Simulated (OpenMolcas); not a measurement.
# Ir⁶⁺ among point charges: CASSCF and CASPT2 levels and susceptibility

How does a field of 3 point charges split the states of Ir⁶⁺, and what χT follows?

Program: OpenMolcas 26.06. Level of theory: state-averaged CASSCF and CASPT2, spin-orbit coupling by RASSI with atomic mean-field integrals. These are calculated values, not measurements, unless marked.

**1. What is computed**

* Species: Ir⁶⁺ (iridium, Z = 77, 71 electrons)
* Basis: ANO-RCC-VDZP [7s6p4d2f], 59 functions
* Scalar Hamiltonian: DKH2, point nucleus
* Inactive shells: 1s 2s 2p 3s 3p 3d 4s 4p 4d 4f 5s 5p
* Active space: 3 electrons in 5 orbitals (5d)
* Some configurations of this space: 5d3
* Orbitals: optimised for each spin and parity, averaged over all roots

Outer shells as boxes (Hund's rule):

5d3
```
5d [↑ ][↑ ][↑ ][  ][  ]
```

The ion sits among 3 point charges of -2 e arranged as a planar triangle (D3h), 1.98 Å from the ion.

Each step is its own input file, run in one work folder so that later steps find the files of earlier ones. Labels, J, g values, rates, χT and fits are worked out afterwards by a script from the matrices that RASSI stores.

**2. GATEWAY and SEWARD: basis and integrals**

a.inp

```
&GATEWAY
Coord
1

Ir 0.0 0.0 0.0
Basis=ANO-RCC-VDZP
Group=NoSym
NoMove
AngMom=0.0 0.0 0.0
AMFI
XField
3 Angstrom 0
1.980000 0.000000 0.000000 -2.000000
-0.990000 1.714730 0.000000 -2.000000
-0.990000 -1.714730 0.000000 -2.000000
&SEWARD
```

Command:

```console
OMP_NUM_THREADS=1 MOLCAS_MEM=1689 MOLCAS_PROJECT=a pymolcas a.inp > a.log
```

Standard output:

```text
Basis set label: IR.ANO-RCC...7S6P4D2F.

      Electronic valence basis set:
      ------------------
      Associated Effective Charge  77.000000 au
      Associated Actual Charge     77.000000 au
      Nuclear Model: Point charge

      Shell  nPrim  nBasis  Cartesian Spherical Contaminant
         s      24       7        X
         p      21       6        X
         d      15       4                 X
         f      11       2                 X
                  Relativistic Douglas-Kroll-Hess integrals:
                    - DKH order of Hamiltonian: 2
                    - DKH order of Properties : 0
                  Atomic mean-field integrals
```

**3. CASSCF: quartets, 10 roots**

a.inp

```
&RASSCF
FileOrb=start.orb
Symmetry=1
Spin=4
nActEl=3 0 0
Inactive=34
Ras2=5
CIRoot=10 10 1
SDav=10
CIMx=300
Iter=120 100
PrWF=0.3
OrbListing=Nothing
MaxOrb=0
>>> COPY $Project.JobIph JOB001
```

start.orb holds the contracted functions of the basis, ordered by shell, or the orbitals of the step before.

Standard output, cut to the lines that bear on the results:

```text
[...]
      Number of active orbitals                  5
[...]
      Spin quantum number                      1.5
[...]
      Active orbitals                            5
[...]
      Number of CSFs                            10
      Number of root(s) required                10
[...]
      Convergence after  7 iterations
[...]
      Natural orbitals and occupation numbers for root  1
      sym 1:   0.096032   0.903968   1.000000   0.903968   0.096032
      Natural orbitals and occupation numbers for root  2
      sym 1:   0.500000   0.500000   1.000000   0.500000   0.500000
      Natural orbitals and occupation numbers for root  3
      sym 1:   0.500000   0.500000   1.000000   0.500000   0.500000
::    RASSCF root number  1 Total energy: -17812.15846649
::    RASSCF root number  2 Total energy: -17812.14677085
::    RASSCF root number  3 Total energy: -17812.14672786
[...]
::    RASSCF root number  7 Total energy: -17812.13166043
::    RASSCF root number  8 Total energy: -17812.06872042
::    RASSCF root number  9 Total energy: -17812.02875178
::    RASSCF root number 10 Total energy: -17812.02875178
```

**4. Reference wave functions, doublets, 40 roots**

a.inp

```
&RASSCF
FileOrb=start.orb
Symmetry=1
Spin=2
nActEl=3 0 0
Inactive=34
Ras2=5
CIRoot=40 40 1
SDav=40
CIMx=300
Iter=120 100
PrWF=0.3
OrbListing=Nothing
MaxOrb=0
>>> COPY $Project.JobIph JOB002
```

Standard output, cut to the lines that bear on the results:

```text
[...]
      Number of active orbitals                  5
[...]
      Spin quantum number                      0.5
[...]
      Active orbitals                            5
[...]
      Number of CSFs                            40
      Number of root(s) required                40
[...]
      Convergence after  7 iterations
[...]
      Natural orbitals and occupation numbers for root  1
      sym 1:   0.061703   0.061703   0.936221   0.970186   0.970186
      Natural orbitals and occupation numbers for root  2
      sym 1:   0.957812   0.038585   0.436469   1.515760   0.051374
      Natural orbitals and occupation numbers for root  3
      sym 1:   1.515760   0.038540   0.436467   0.957812   0.051421
::    RASSCF root number  1 Total energy: -17812.09004244
::    RASSCF root number  2 Total energy: -17812.08732295
::    RASSCF root number  3 Total energy: -17812.08732294
[...]
::    RASSCF root number 27 Total energy: -17811.98451716
::    RASSCF root number 28 Total energy: -17811.98451716
::    RASSCF root number 29 Total energy: -17811.96781277
::    RASSCF root number 30 Total energy: -17811.96781277
```

**5. RASSI: spin-orbit coupling between the states**

a.inp

```
&RASSI
NrOfJobIphs=2 10 40
1 2 3 4 5 6 7 8 9 10
1 2 3 4 5 6 7 8 9 10 11 12 13 14 15 16 17 18 19 20 21 22 23 24 25 26 27
28 29 30 31 32 33 34 35 36 37 38 39 40
IphNames
JOB001
JOB002
EJob
SpinOrbit
DIPRint=1.0
SOCoupling=1000.0
Subsets=2
Property=9
'ANGMOM' 1 'ANGMOM' 2 'ANGMOM' 3 'MLTPL  1' 1 'MLTPL  1' 2 'MLTPL  1' 3
'AMFI' 1 'AMFI' 2 'AMFI' 3
SOProperty=3
'ANGMOM' 1 'ANGMOM' 2 'ANGMOM' 3
```

Command:

```console
OMP_NUM_THREADS=1 MOLCAS_MEM=1689 MOLCAS_PROJECT=a pymolcas a.inp > a.log
```

Standard output:

```text
SPIN-FREE ENERGIES:
  (Shifted by EMIN (a.u.) =     -17812.1584664879)

 SF State       Relative EMIN(au)   Rel lowest level(eV)    D:o, cm**(-1)      L_eff

     1             0.0000000000        0.0000000000              0.0000         2.2
     2             0.0116956364        0.3182544806           2566.8955         3.0
     3             0.0117386305        0.3194244077           2576.3316         3.0
     4             0.0228055304        0.6205700975           5005.2354         3.0
     5             0.0228055377        0.6205702949           5005.2370         3.0
     6             0.0268060527        0.7294298541           5883.2485         2.8
     7             0.0268060543        0.7294298984           5883.2489         2.8
    11             0.0684240437        1.8619130812          15017.3418         4.7
    12             0.0711435426        1.9359144166          15614.2028         4.4
    13             0.0711435441        1.9359144584          15614.2031         4.4
    14             0.0768720921        2.0917961890          16871.4741         3.6
    15             0.0768720927        2.0917962052          16871.4742         3.6
    16             0.0775761487        2.1109545464          17025.9966         3.6
    17             0.0775761487        2.1109545464          17025.9966         3.6
    18             0.0792254777        2.1558350745          17387.9825         3.9
    19             0.0883721926        2.4047298651          19395.4544         4.4
    20             0.0883721979        2.4047300115          19395.4556         4.4
     8             0.0897460695        2.4421149624          19696.9855         2.2
    21             0.0923125330        2.5119519895          20260.2591         4.1
    22             0.0923364412        2.5126025648          20265.5064         4.1
    23             0.0993134294        2.7024560867          21796.7783         2.4
    24             0.0993134294        2.7024560867          21796.7783         2.4
    25             0.1015313643        2.7628091713          22283.5588         4.2
    26             0.1015313643        2.7628091713          22283.5588         4.2
    27             0.1149965079        3.1292143945          25238.8162         3.4
    28             0.1149965121        3.1292145071          25238.8171         3.4
    29             0.1185069858        3.2247393641          26009.2770         4.7
    30             0.1185602139        3.2261877748          26020.9592         4.7
    31             0.1256609820        3.4194095177          27579.3977         1.5
     9             0.1297147084        3.5297170323          28469.0878         1.3
    10             0.1297147118        3.5297171248          28469.0886         1.3
    32             0.1380885652        3.7575812841          30306.9369         2.6
    33             0.1380885665        3.7575813193          30306.9372         2.6
    34             0.1448680275        3.9420598501          31794.8569         2.0
    35             0.1554062497        4.2288194843          34107.7294         4.8
    36             0.1554062497        4.2288194843          34107.7294         4.8
    37             0.1739493322        4.7334024649          38177.4656         5.0
    38             0.1739493322        4.7334024649          38177.4656         5.0
    39             0.1906537131        5.1879518265          41843.6534         3.0
    40             0.1906537172        5.1879519369          41843.6543         3.0
Eigenvalues of complex Hamiltonian:
   -----------------------------------
  (Shifted by EMIN (a.u.) =     -17812.1584664879)

 SO State       Relative EMIN(au)   Rel lowest level(eV)    D:o, cm**(-1)     J-value

     1            -0.0638708062        0.0000000000              0.0000         0.9
     2            -0.0638708062        0.0000000000              0.0000         0.9
     3            -0.0470569145        0.4575293035           3690.2227         1.4
     4            -0.0470569145        0.4575293035           3690.2227         1.4
     5            -0.0293612758        0.9390521613           7573.9665         1.9
     6            -0.0293612758        0.9390521613           7573.9665         1.9
     7            -0.0233728336        1.1020059773           8888.2776         1.3
     8            -0.0233728336        1.1020059773           8888.2776         1.3
     9            -0.0165087325        1.2887876809          10394.7737         2.4
    10            -0.0165087325        1.2887876809          10394.7737         2.4
    11            -0.0007093178        1.7187116590          13862.3444         2.7
    12            -0.0007093178        1.7187116590          13862.3444         2.7
    13             0.0011904417        1.7704067462          14279.2934         3.0
    14             0.0011904417        1.7704067462          14279.2934         3.0
    15             0.0067433663        1.9215095232          15498.0195         1.6
    16             0.0067433663        1.9215095232          15498.0195         1.6
    17             0.0108158742        2.0323281078          16391.8316         2.7
    18             0.0108158742        2.0323281078          16391.8316         2.7
    19             0.0134403034        2.1037424670          16967.8273         3.9
    20             0.0134403034        2.1037424670          16967.8273         3.9
    21             0.0200282353        2.2830092240          18413.7112         4.0
    22             0.0200282353        2.2830092240          18413.7112         4.0
    23             0.0295577491        2.5423205071          20505.1978         3.6
    24             0.0295577491        2.5423205071          20505.1978         3.6
    25             0.0312373536        2.5880248741          20873.8283         1.7
    26             0.0312373536        2.5880248741          20873.8283         1.7
    27             0.0337376130        2.6560603962          21422.5718         3.0
    28             0.0337376130        2.6560603962          21422.5718         3.0
    29             0.0414662043        2.8663660798          23118.8016         3.3
    30             0.0414662043        2.8663660798          23118.8016         3.3
    31             0.0475523843        3.0319794747          24454.5637         1.9
    32             0.0475523843        3.0319794747          24454.5637         1.9
    33             0.0564024983        3.2728033444          26396.9392         3.2
    34             0.0564024983        3.2728033444          26396.9392         3.2
    35             0.0605136860        3.3846744616          27299.2406         3.2
    36             0.0605136860        3.3846744616          27299.2406         3.2
    37             0.0639916829        3.4793155779          28062.5727         3.7
    38             0.0639916829        3.4793155779          28062.5727         3.7
    39             0.0649977780        3.5066928213          28283.3850         3.2
    40             0.0649977780        3.5066928213          28283.3850         3.2
    41             0.0684703799        3.6011871313          29045.5330         3.4
Weights of the five most important spin-orbit-free states for each spin-orbit state.

 SO State  Total energy (au)           Spin-free states, spin, and weights
 -------------------------------------------------------------------------------------------------------
    1        -0.063871       2 1.5  0.2355    3 1.5  0.2352    1 1.5  0.0772    4 1.5  0.0757    5 1.5  0.0757
    2        -0.063871       2 1.5  0.2355    3 1.5  0.2352    1 1.5  0.0772    4 1.5  0.0757    5 1.5  0.0757
    3        -0.047057       1 1.5  0.2627    6 1.5  0.1645    7 1.5  0.1645    4 1.5  0.1300    5 1.5  0.1300
    4        -0.047057       1 1.5  0.2627    6 1.5  0.1645    7 1.5  0.1645    4 1.5  0.1300    5 1.5  0.1300
    5        -0.029361       1 1.5  0.4809    2 1.5  0.1516    3 1.5  0.1514    7 1.5  0.0541    6 1.5  0.0541
    6        -0.029361       1 1.5  0.4809    2 1.5  0.1516    3 1.5  0.1514    7 1.5  0.0541    6 1.5  0.0541
    7        -0.023373       2 1.5  0.3344    3 1.5  0.3336    4 1.5  0.1077    5 1.5  0.1077    6 1.5  0.0247
    8        -0.023373       2 1.5  0.3344    3 1.5  0.3336    4 1.5  0.1077    5 1.5  0.1077    6 1.5  0.0247
    9        -0.016509       1 1.5  0.2784    4 1.5  0.2356    5 1.5  0.2356    7 1.5  0.0947    6 1.5  0.0947
   10        -0.016509       1 1.5  0.2784    4 1.5  0.2356    5 1.5  0.2356    7 1.5  0.0947    6 1.5  0.0947
   11        -0.000709       4 1.5  0.2440    5 1.5  0.2440    1 1.5  0.1602    6 1.5  0.0635    7 1.5  0.0635
   12        -0.000709       4 1.5  0.2440    5 1.5  0.2440    1 1.5  0.1602    6 1.5  0.0635    7 1.5  0.0635
```

These steps: 12 s of run time, 1 thread of Intel Xeon Platinum 8488C (Sapphire Rapids), shared host.

Spin-free states, with their symmetry labels:

| state | degeneracy | E (cm-1) | free-ion L (%) |
| --- | --- | --- | --- |
| 4A2 | 1 | 0 | P (51) |
| 4A1 | 1 | 2567 | F (100) |
| 4A2 | 1 | 2576 | F (100) |
| 4E | 2 | 5005 | F (100) |
| 4E | 2 | 5883 | F (88) |
| 2A2 | 1 | 15017 | H (85) |
| 2E | 2 | 15614 | H (67) |
| 2E | 2 | 16871 | G (55) |
| 2E | 2 | 17026 | D (31) |
| 2A1 | 1 | 17388 | G (93) |
| 2E | 2 | 19395 | G (64) |
| 4A2 | 1 | 19697 | F (51) |
| 2A2 | 1 | 20260 | G (81) |
| 2A1 | 1 | 20266 | G (81) |
| 2E | 2 | 21797 | P (55) |
| 2E | 2 | 22284 | G (80) |
| 2E | 2 | 25239 | D (57) |
| 2A1 | 1 | 26009 | H (78) |
| 2A2 | 1 | 26021 | H (78) |
| 2A2 | 1 | 27579 | P (88) |
| 4E | 2 | 28469 | P (88) |
| 2E | 2 | 30307 | D (60) |
| 2A1 | 1 | 31795 | D (100) |
| 2E | 2 | 34108 | H (80) |

With spin-orbit coupling:

```json
{"E (cm-1)": "0.0", "Degeneracy": "2", "Label": "E3/2", "2S+1": "4", "g": "0.00 0.00 1.67"}
{"E (cm-1)": "3690", "Degeneracy": "2", "Label": "E1/2", "2S+1": "4", "g": "0.53 0.53 0.55"}
{"E (cm-1)": "7574", "Degeneracy": "2", "Label": "E3/2", "2S+1": "4", "g": "0.00 0.00 3.74"}
{"E (cm-1)": "8888", "Degeneracy": "2", "Label": "E1/2", "2S+1": "4", "g": "0.00 0.00 4.74"}
{"E (cm-1)": "10395", "Degeneracy": "2", "Label": "E1/2", "2S+1": "4", "g": "0.37 2.97 2.97"}
{"E (cm-1)": "13862", "Degeneracy": "2", "Label": "E3/2", "2S+1": "4", "g": "0.00 0.00 2.91"}
{"E (cm-1)": "14279", "Degeneracy": "2", "Label": "E1/2", "2S+1": "4", "g": "0.93 0.93 2.66"}
{"E (cm-1)": "15498", "Degeneracy": "2", "Label": "E1/2", "2S+1": "4", "g": "0.01 0.01 8.08"}
{"E (cm-1)": "16392", "Degeneracy": "2", "Label": "E1/2", "2S+1": "4", "g": "0.01 0.01 5.90"}
{"E (cm-1)": "16968", "Degeneracy": "2", "Label": "E1/2", "2S+1": "4", "g": "0.31 2.03 2.03"}
{"E (cm-1)": "18414", "Degeneracy": "2", "Label": "E3/2", "2S+1": "2", "g": "0.00 0.00 3.27"}
{"E (cm-1)": "20505", "Degeneracy": "2", "Label": "E1/2", "2S+1": "4", "g": "0.01 0.01 6.52"}
{"E (cm-1)": "20874", "Degeneracy": "2", "Label": "E3/2", "2S+1": "4", "g": "0.00 0.00 11.56"}
{"E (cm-1)": "21423", "Degeneracy": "2", "Label": "E1/2", "2S+1": "4", "g": "0.01 0.01 9.12"}
{"E (cm-1)": "23119", "Degeneracy": "2", "Label": "E1/2", "2S+1": "2", "g": "1.20 3.01 3.01"}
{"E (cm-1)": "24455", "Degeneracy": "2", "Label": "E3/2", "2S+1": "2", "g": "0.00 0.00 4.09"}
{"E (cm-1)": "26397", "Degeneracy": "2", "Label": "E3/2", "2S+1": "2", "g": "0.00 0.00 3.66"}
{"E (cm-1)": "27299", "Degeneracy": "2", "Label": "E1/2", "2S+1": "2", "g": "0.84 0.84 0.84"}
{"E (cm-1)": "28063", "Degeneracy": "2", "Label": "E3/2", "2S+1": "2", "g": "0.00 0.00 2.99"}
{"E (cm-1)": "28283", "Degeneracy": "2", "Label": "E1/2", "2S+1": "2", "g": "1.09 3.13 3.13"}
{"E (cm-1)": "29046", "Degeneracy": "2", "Label": "E1/2", "2S+1": "2", "g": "0.01 0.01 5.07"}
{"E (cm-1)": "29467", "Degeneracy": "2", "Label": "E1/2", "2S+1": "2", "g": "0.61 0.61 2.11"}
{"E (cm-1)": "31392", "Degeneracy": "2", "Label": "E1/2", "2S+1": "2", "g": "0.01 0.01 6.60"}
{"E (cm-1)": "32677", "Degeneracy": "2", "Label": "E1/2", "2S+1": "2", "g": "1.06 5.64 5.64"}
```

The table of states holds 24 of 33 computed; the rest, higher up, is left out. Labels of spin-orbit levels are those of the rotation subgroup (D3 for D3h). Principal g values are given for doublets only; a zero marks a field direction without first-order Zeeman splitting.

Powder χT (cm³ K/mol): 0.09 at 2 K, 0.09 at 5 K, 0.09 at 10 K, 0.09 at 20 K, 0.09 at 50 K, 0.09 at 100 K, 0.10 at 150 K, 0.10 at 200 K, 0.10 at 250 K, 0.11 at 300 K.

Orbitals of the lowest block (energies include the constant potential of the surroundings):

| shell | space | energy (hartree) | mean occupation | ⟨r²⟩ (bohr²) |
| --- | --- | --- | --- | --- |
| 1s | inactive | -2807.7149 | 2.000 | 0.000388 |
| 2s | inactive | -498.1708 | 2.000 | 0.00633 |
| 2p | inactive | -435.0390 | 6.000 | 0.00529 |
| 3s | inactive | -120.0627 | 2.000 | 0.0413 |
| 3p | inactive | -101.1581 | 6.000 | 0.0421 |
| 3d | inactive | -79.3390 | 10.000 | 0.0352 |
| 4s | inactive | -28.0273 | 2.000 | 0.203 |
| 4p | inactive | -21.6804 | 6.000 | 0.229 |
| 4d | inactive | -13.5271 | 10.000 | 0.264 |
| 4f | inactive | -4.4645 | 14.000 | 0.337 |
| 5s | inactive | -5.5696 | 2.000 | 1.08 |
| 5p | inactive | -3.7328 | 6.000 | 1.35 |
| 5d | RAS2 |  | 3.000 | 2.22 |

**6. CASPT2: IPEA 0.25, imaginary shift 0.1 (closed shells correlated: 4f 5s 5p)**

a.inp

```
>>> COPY JOB001 $Project.JobIph
&CASPT2
Multistate=10 1 2 3 4 5 6 7 8 9 10
NoMult
Frozen=23
IPEA=0.25
Imaginary=0.1
MaxIter=60
WThr=0.0 0.3 0.05
PrWF=0.5
NoMix
>>> COPY JOB002 $Project.JobIph
&CASPT2
Multistate=40 1 2 3 4 5 6 7 8 9 10 11 12 13 14 15 16 17 18 19 20 21 22
23 24 25 26 27 28 29 30 31 32 33 34 35 36 37 38 39 40
NoMult
Frozen=23
IPEA=0.25
Imaginary=0.1
MaxIter=60
WThr=0.0 0.3 0.05
PrWF=0.5
NoMix
```

Command:

```console
OMP_NUM_THREADS=1 MOLCAS_MEM=1689 MOLCAS_PROJECT=a pymolcas a.inp > a.log
```

Standard output, cut to the lines that bear on the results:

```text
[...]
      Active orbitals                            5
[...]
      E2 (Variational):          -0.1945254582
      Total energy:          -17812.3529919461
[...]
::    CASPT2 Root  1     Total energy: -17812.35299195
::    CASPT2 Root  2     Total energy: -17812.33866082
[...]
::    CASPT2 Root 27     Total energy: -17812.17875177
::    CASPT2 Root 28     Total energy: -17812.17875187
::    CASPT2 Root 29     Total energy: -17812.17196679
::    CASPT2 Root 30     Total energy: -17812.17208413
```

This run took 9.6 s in all on 1 thread of Intel Xeon Platinum 8488C (Sapphire Rapids), shared host.

SS-CASPT2: lowest energy less the reference's lowest, -0.1945 hartree; reference weights 0.964 to 0.970.

Spin-free states, with their symmetry labels:

| state | degeneracy | E (cm-1) | free-ion L (%) |
| --- | --- | --- | --- |
| 4A2 | 1 | 0 | P (51) |
| 4A1 | 1 | 3145 | F (100) |
| 4A2 | 1 | 3151 | F (100) |
| 4E | 2 | 6003 | F (100) |
| 4E | 2 | 6270 | F (88) |
| 2A2 | 1 | 14805 | H (85) |
| 2E | 2 | 15538 | H (67) |
| 2E | 2 | 15947 | G (55) |
| 2E | 2 | 16044 | D (31) |
| 2A1 | 1 | 16627 | G (93) |
| 2E | 2 | 19308 | G (64) |
| 4A2 | 1 | 19800 | F (51) |
| 2A2 | 1 | 19825 | G (81) |
| 2A1 | 1 | 19834 | G (81) |
| 2E | 2 | 20176 | P (55) |
| 2E | 2 | 22103 | G (80) |
| 2E | 2 | 24109 | D (57) |
| 2A1 | 1 | 25687 | H (78) |
| 2A2 | 1 | 25699 | H (78) |
| 2A2 | 1 | 26053 | P (88) |
| 4E | 2 | 27970 | P (88) |
| 2E | 2 | 28445 | D (60) |
| 2A1 | 1 | 29810 | D (100) |
| 2E | 2 | 34281 | H (80) |

With spin-orbit coupling:

```csv
E (cm-1),Degeneracy,Label,2S+1,g
0,2,E3/2,4,0.00 0.00 1.81
3710,2,E1/2,4,0.43 0.43 0.71
7530,2,E3/2,4,0.00 0.00 3.67
9280,2,E1/2,4,0.00 0.00 4.73
10710,2,E1/2,4,0.25 2.87 2.87
14050,2,E1/2,4,0.65 0.65 2.66
14130,2,E3/2,4,0.00 0.00 2.93
15870,2,E1/2,4,0.00 0.00 8.02
16620,2,E1/2,2,0.29 1.90 1.90
16670,2,E1/2,4,0.00 0.00 5.92
18330,2,E3/2,2,0.00 0.00 3.19
20320,2,E1/2,2,0.01 0.01 6.42
21160,2,E3/2,4,0.00 0.00 11.53
21810,2,E1/2,4,0.01 0.01 9.09
22670,2,E1/2,2,1.18 2.62 2.62
23630,2,E3/2,2,0.00 0.00 4.06
25770,2,E3/2,2,0.00 0.00 3.53
26610,2,E1/2,2,0.82 0.82 0.85
27800,2,E1/2,2,1.09 3.64 3.64
27870,2,E3/2,2,0.00 0.00 3.04
28350,2,E1/2,2,0.09 0.09 1.96
28860,2,E1/2,2,0.01 0.01 5.16
31200,2,E1/2,2,0.01 0.01 6.63
32090,2,E1/2,2,1.09 5.74 5.74
```

Powder χT (cm³ K/mol): 0.10 at 2 K, 0.10 at 5 K, 0.10 at 10 K, 0.10 at 20 K, 0.11 at 50 K, 0.11 at 100 K, 0.11 at 150 K, 0.12 at 200 K, 0.12 at 250 K, 0.12 at 300 K.

**7. The methods side by side**

A. CASSCF
B. SS-CASPT2, IPEA 0.25, imaginary shift 0.1 (closed shells correlated: 4f 5s 5p)

| method | ground state | first state of that spin (cm-1) | first gap with spin-orbit (cm-1) | χT at 300 K |
| --- | --- | --- | --- | --- |
| A | 4A2 | 4A1 2567 | 3690.2 | 0.11 |
| B | 4A2 | 4A1 3145 | 3708.0 | 0.12 |

[end of part 1 of 2]
